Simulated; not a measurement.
# AlSn: normal modes, part 2 of 2

This session takes AlSn and sets out to relax the cell and compute the harmonic modes.

DFT PBEsol, scalar-relativistic, plane waves, PAW.

## Step 5: Zone-centre phonons by finite displacements

Contents of input.yaml:

```yaml
crystal:
  lattice:
    - [0.0, 0.0, 3.195137891]
    - [4.1954242044, 0.0, 0.0]
    - [0.0, 7.2666878814, 0.0]
  atoms:
    - { symbol: Al, position: [0.0, 0.5, 0.5] }
    - { symbol: Al, position: [0.0, 0.0, 0.0] }
    - { symbol: Sn, position: [0.5, 1.0, 0.3333333333] }
    - { symbol: Sn, position: [0.5, 0.5, 0.8333333333] }
basis:
  ecutwfc: 420
kpoints:
  mp_grid: { grid: [18, 14, 8] }
hamiltonian:
  xc: pbesol
scf:
  occupations: { method: gaussian, width: 0.15 }
output:
  eigenvalues: true
phonons:
  method: fd
  supercell: [1, 1, 1]
  amplitude: 0.02
  eigenvectors: true
  dielectric: false
```

What it wrote:

```text
Engine: dft, x86_64-unknown-linux-gnu
Pseudopotentials: kind: paw
Pseudopotential: Al, paw, valence charge 3, recommended cutoff 420 eV (normal), Al.paw
Pseudopotential: Sn, paw, valence charge 14, recommended cutoff 420 eV (normal), Sn.paw
Functional definition: PBEsol
  exchange = pbesol_x
  correlation = pbesol_c
Crystal: 4 atoms, lattice volume = 97.410 Å³
Basis set: ecut = 420 eV, 1901 PW (Γ), exchange–correlation on 48×60×100 points (8 copies of the dense FFT grid, shifted against one another)
Bands: 21, of which v1, the nominal top of the filled ones, is band 17 counted from 1 (16 counted from 0)
Symmetry: 8 space group operations
k-points: 400 of 2016 (time reversal used)
Non-local potential: Al, projectors of the file, l = 0: 2, l = 1: 2, l = 2: 1
Non-local potential: Sn, projectors of the file, l = 0: 2, l = 1: 2, l = 2: 2, l = 3: 2
PAW form: soft (Blöchl's): semilocal exchange-correlation on the pseudo side does not see the compensation charge
PAW frozen core: Al, regenerated for the run's functional, and the local potential with it (the file was generated under x = pbe(κ = 0.804, μ = 0.2195149727645171), c = pbe(β = 0.06672455060314922))
PAW frozen core: Sn, regenerated for the run's functional, and the local potential with it (the file was generated under x = pbe(κ = 0.804, μ = 0.2195149727645171), c = pbe(β = 0.06672455060314922))
PAW one-centre angular grid: Al, 110 points (default); XC on 64 Gauss nodes
PAW one-centre angular grid: Sn, 590 points (default); XC on 64 Gauss nodes
Initial density: superposition of atomic densities (neutral atoms: chi_scale 0, normalization atom), corrected by the library's trained network
Initial wavefunctions: pseudopotential atomic-orbital guess
Functional: x = pbesol(κ = 0.804, μ = 0.12345679012345678), c = pbesol(β = 0.046)
SCF iter   1: F=—  HF=-12947.919645 eV  |F-HF|=—  |Δ(HF+E_count)|=         —  Δρ=2.13e-3  dr2=5.23e-3  ethr=1.77e-3  ⟨swp⟩=6.5  Hψ=43750  notcnv=0
preconditioner: auto → Kerker (q_TF=auto, 2.289 Å⁻¹)  [metal: Δε(μ)=0.024 eV  Ē_g=16.530 eV  σ=0.150 eV  W_gap=0.09  n_scr=20 (ndim 8)  ℏωp=21.9 eV  f_vac=0.000  D(μ)=1.51/eV (n_scr^D=4)]
SCF iter   2: F=—  HF=-12947.916276 eV  |F-HF|=—  |Δ(HF+E_count)|=   3.37e-3  Δρ=1.39e-3  dr2=2.10e-3  ethr=1.54e-5  ⟨swp⟩=2.1  Hψ=13714  notcnv=0
SCF iter   3: F=—  HF=-12947.915830 eV  |F-HF|=—  |Δ(HF+E_count)|=   4.45e-4  Δρ=7.33e-4  dr2=3.55e-4  ethr=6.18e-6  ⟨swp⟩=2.0  Hψ=15085  notcnv=0
SCF iter   4: F=—  HF=-12947.915663 eV  |F-HF|=—  |Δ(HF+E_count)|=   1.68e-4  Δρ=3.99e-4  dr2=1.23e-4  ethr=1.04e-6  ⟨swp⟩=2.6  Hψ=14017  notcnv=0
SCF iter   5: F=—  HF=-12947.915604 eV  |F-HF|=—  |Δ(HF+E_count)|=   5.85e-5  Δρ=8.81e-5  dr2=5.64e-6  ethr=3.61e-7  ⟨swp⟩=2.0  Hψ=15084  notcnv=0
SCF iter   6: F=—  HF=-12947.915602 eV  |F-HF|=—  |Δ(HF+E_count)|=   2.39e-6  Δρ=3.31e-5  dr2=8.44e-7  ethr=1.66e-8  ⟨swp⟩=2.2  Hψ=13455  notcnv=0
SCF iter   7: F=—  HF=-12947.915606 eV  |F-HF|=—  |Δ(HF+E_count)|=   4.36e-6  Δρ=6.98e-6  dr2=3.83e-8  ethr=2.48e-9  ⟨swp⟩=2.1  Hψ=14054  notcnv=0
SCF iter   8: F=-12947.915606 eV  HF=-12947.915606 eV  |F-HF|=1.75e-10  |Δ(HF+E_count)|=   1.74e-8  Δρ=4.78e-7  dr2=2.42e-10  ethr=2.94e-12  ⟨swp⟩=5.4  Hψ=42801  notcnv=0
SCF 1 converged in 8 iterations: F = -12947.915606 eV  dr2 = 2.42e-10
Symmetry: 2 space group operations
k-points: 592 of 2016 (time reversal used)
Initial density: handed on by an earlier stage of this run
Initial wavefunctions: those handed on with the density
iter 1 solved again at ethr=2.71e-7 eV; its pass at ethr=3.10e-3 eV (dr2=9.23e-5 eV) is discarded
SCF iter   1: F=—  HF=-12947.915358 eV  |F-HF|=—  |Δ(HF+E_count)|=         —  Δρ=3.33e-4  dr2=1.13e-4  ethr=2.71e-7  ⟨swp⟩=2.6  Hψ=67658  notcnv=0  defer=20
preconditioner: auto → Kerker (q_TF=auto, 2.289 Å⁻¹)  [metal: Δε(μ)=0.009 eV  Ē_g=16.540 eV  σ=0.150 eV  W_gap=0.04  n_scr=20 (ndim 8)  ℏωp=21.9 eV  f_vac=0.000  D(μ)=1.52/eV (n_scr^D=4)]
[... 6 lines left out ...]
SCF 2 converged in 7 iterations: F = -12947.915341 eV  dr2 = 6.69e-12
k-points: 580 of 2016 (time reversal used)
[... 1 line left out ...]
SCF iter   1: F=—  HF=-12947.914869 eV  |F-HF|=—  |Δ(HF+E_count)|=         —  Δρ=3.70e-4  dr2=3.20e-4  ethr=8.30e-7  ⟨swp⟩=2.0  Hψ=65684  notcnv=0  defer=36
preconditioner: auto → Kerker (q_TF=auto, 2.289 Å⁻¹)  [metal: Δε(μ)=0.006 eV  Ē_g=16.541 eV  σ=0.150 eV  W_gap=0.02  n_scr=20 (ndim 8)  ℏωp=21.9 eV  f_vac=0.000  D(μ)=1.51/eV (n_scr^D=4)]
SCF iter   2: F=—  HF=-12947.914828 eV  |F-HF|=—  |Δ(HF+E_count)|=   4.11e-5  Δρ=2.30e-4  dr2=1.30e-4  ethr=8.30e-7  ⟨swp⟩=1.0  Hψ=12000  notcnv=0  defer=36
SCF iter   3: F=—  HF=-12947.914802 eV  |F-HF|=—  |Δ(HF+E_count)|=   2.58e-5  Δρ=2.67e-5  dr2=1.89e-6  ethr=3.81e-7  ⟨swp⟩=2.0  Hψ=14359  notcnv=0  defer=36
SCF iter   4: F=—  HF=-12947.914809 eV  |F-HF|=—  |Δ(HF+E_count)|=   7.51e-6  Δρ=1.28e-5  dr2=2.86e-7  ethr=5.56e-9  ⟨swp⟩=2.4  Hψ=18304  notcnv=0  defer=36
SCF iter   5: F=—  HF=-12947.914809 eV  |F-HF|=—  |Δ(HF+E_count)|=   2.67e-8  Δρ=3.23e-6  dr2=4.29e-8  ethr=8.41e-10  ⟨swp⟩=2.8  Hψ=22066  notcnv=0  defer=36
SCF iter   6: F=—  HF=-12947.914809 eV  |F-HF|=—  |Δ(HF+E_count)|=   4.69e-9  Δρ=1.27e-6  dr2=4.96e-9  ethr=1.26e-10  ⟨swp⟩=2.0  Hψ=14221  notcnv=0  defer=36
SCF iter   7: F=—  HF=-12947.914809 eV  |F-HF|=—  |Δ(HF+E_count)|=  1.71e-10  Δρ=4.39e-7  dr2=3.16e-10  ethr=1.46e-11  ⟨swp⟩=2.1  Hψ=15991  notcnv=0  defer=36
SCF iter   8: F=-12947.914809 eV  HF=-12947.914809 eV  |F-HF|=3.09e-11  |Δ(HF+E_count)|=  7.28e-12  Δρ=1.85e-7  dr2=4.68e-11  ethr=1.00e-12  ⟨swp⟩=5.0  Hψ=42390  notcnv=0
SCF 3 converged in 8 iterations: F = -12947.914809 eV  dr2 = 4.68e-11
iter 1 solved again at ethr=5.46e-10 eV; its pass at ethr=3.10e-3 eV (dr2=1.86e-7 eV) is discarded
SCF iter   1: F=—  HF=-12947.914618 eV  |F-HF|=—  |Δ(HF+E_count)|=         —  Δρ=1.33e-5  dr2=1.72e-7  ethr=5.46e-10  ⟨swp⟩=3.1  Hψ=68362  notcnv=0  defer=29
preconditioner: auto → Kerker (q_TF=auto, 2.289 Å⁻¹)  [metal: Δε(μ)=0.016 eV  Ē_g=16.538 eV  σ=0.150 eV  W_gap=0.06  n_scr=20 (ndim 8)  ℏωp=21.9 eV  f_vac=0.000  D(μ)=1.53/eV (n_scr^D=4)]
Step cancelled. What follows is not a result of the run: it is the report of the last solve that finished, which converged after 8 SCF iterations.
Free energy (F): -12947.914809 eV
Harris-Foulkes:  -12947.914809 eV  (|F-HF|=3.09e-11)
Internal energy: -12947.897792 eV  (E = F + TS)
E sigma→0 (E₀):  -12947.906301 eV
Entropy (-TS):   -0.017017 eV (-4.254 meV/atom)
Fermi energy:    8.237626 eV
--- Per-component energies (eV) ---
  E_band       = -206.946467
  E_kinetic    = 417.835885
  E_local      = -2260.147969  (includes V_loc(G=0)·N_el)
  E_nonlocal   = -39.523084
  E_hartree    = 1321.588656
  E_xc         = -835.888190
  E_vxc        = -250.449903  (∫ρ·V_xc dr)
  E_paw        = -9040.222873  (= ΣΔE_a)
  E_vpaw       = -717.838688  (= ΣTr[D̂ρ^β])
  E_aug_tail   = -0.000006  (compensation charges beyond the density's cutoff)
  E_ewald      = -2512.148170
  E_core_change = 0.607958  (= ΣΔE_core)
  E_smearing   = -0.017017  (= −TS)
  E_closure    = 0.000000  (closes the sum)
  Σ components = -12947.914809   (vs F -12947.914809, Δ=0.00e0)
--- Forces (eV/Å), atoms counted from 1 ---
  atom   1  Al    -0.05897512    -0.05928970     0.00000000
  atom   2  Al     0.00007282     0.01071718     0.00000000
  atom   3  Sn     0.05922506     0.01426758     0.00000000
  atom   4  Sn    -0.00032239     0.03430470     0.00000000
  max |Σ_I F_I| component: 3.66e-7 eV/Å
End of that report.
Error: SIGTERM received: cancelled by the caller after 1 completed SCF iterations
```

It took 3.1 min on 1 thread of an x86-64 CPU, shared host.

It was stopped at the time limit.

## Step 6: Outcome

This closing draws on all 2 parts. Changes of volume or cell count from the first structure of part 1.

| quantity | value |
| --- | --- |
| relaxed cell | a = 4.195 Å, b = 4.195 Å, c = 3.195 Å, α = 90.00°, β = 90.00°, γ = 120.00° |
| space group (0.01 Å) | P-6m2 (No. 187) |
| volume | 24.35 Å³/atom |
| formation energy (elements from runs with the same settings, not shown) | +0.19 eV/atom |
| zone-centre modes of this cell by finite displacements | timeout |

What this shows: The cell shrank by 3.5 % in volume on relaxing. The shape changed too: the edges of the input's cell moved by -0.1, -0.1, -3.4 %. This part did not finish, so it gives no result.
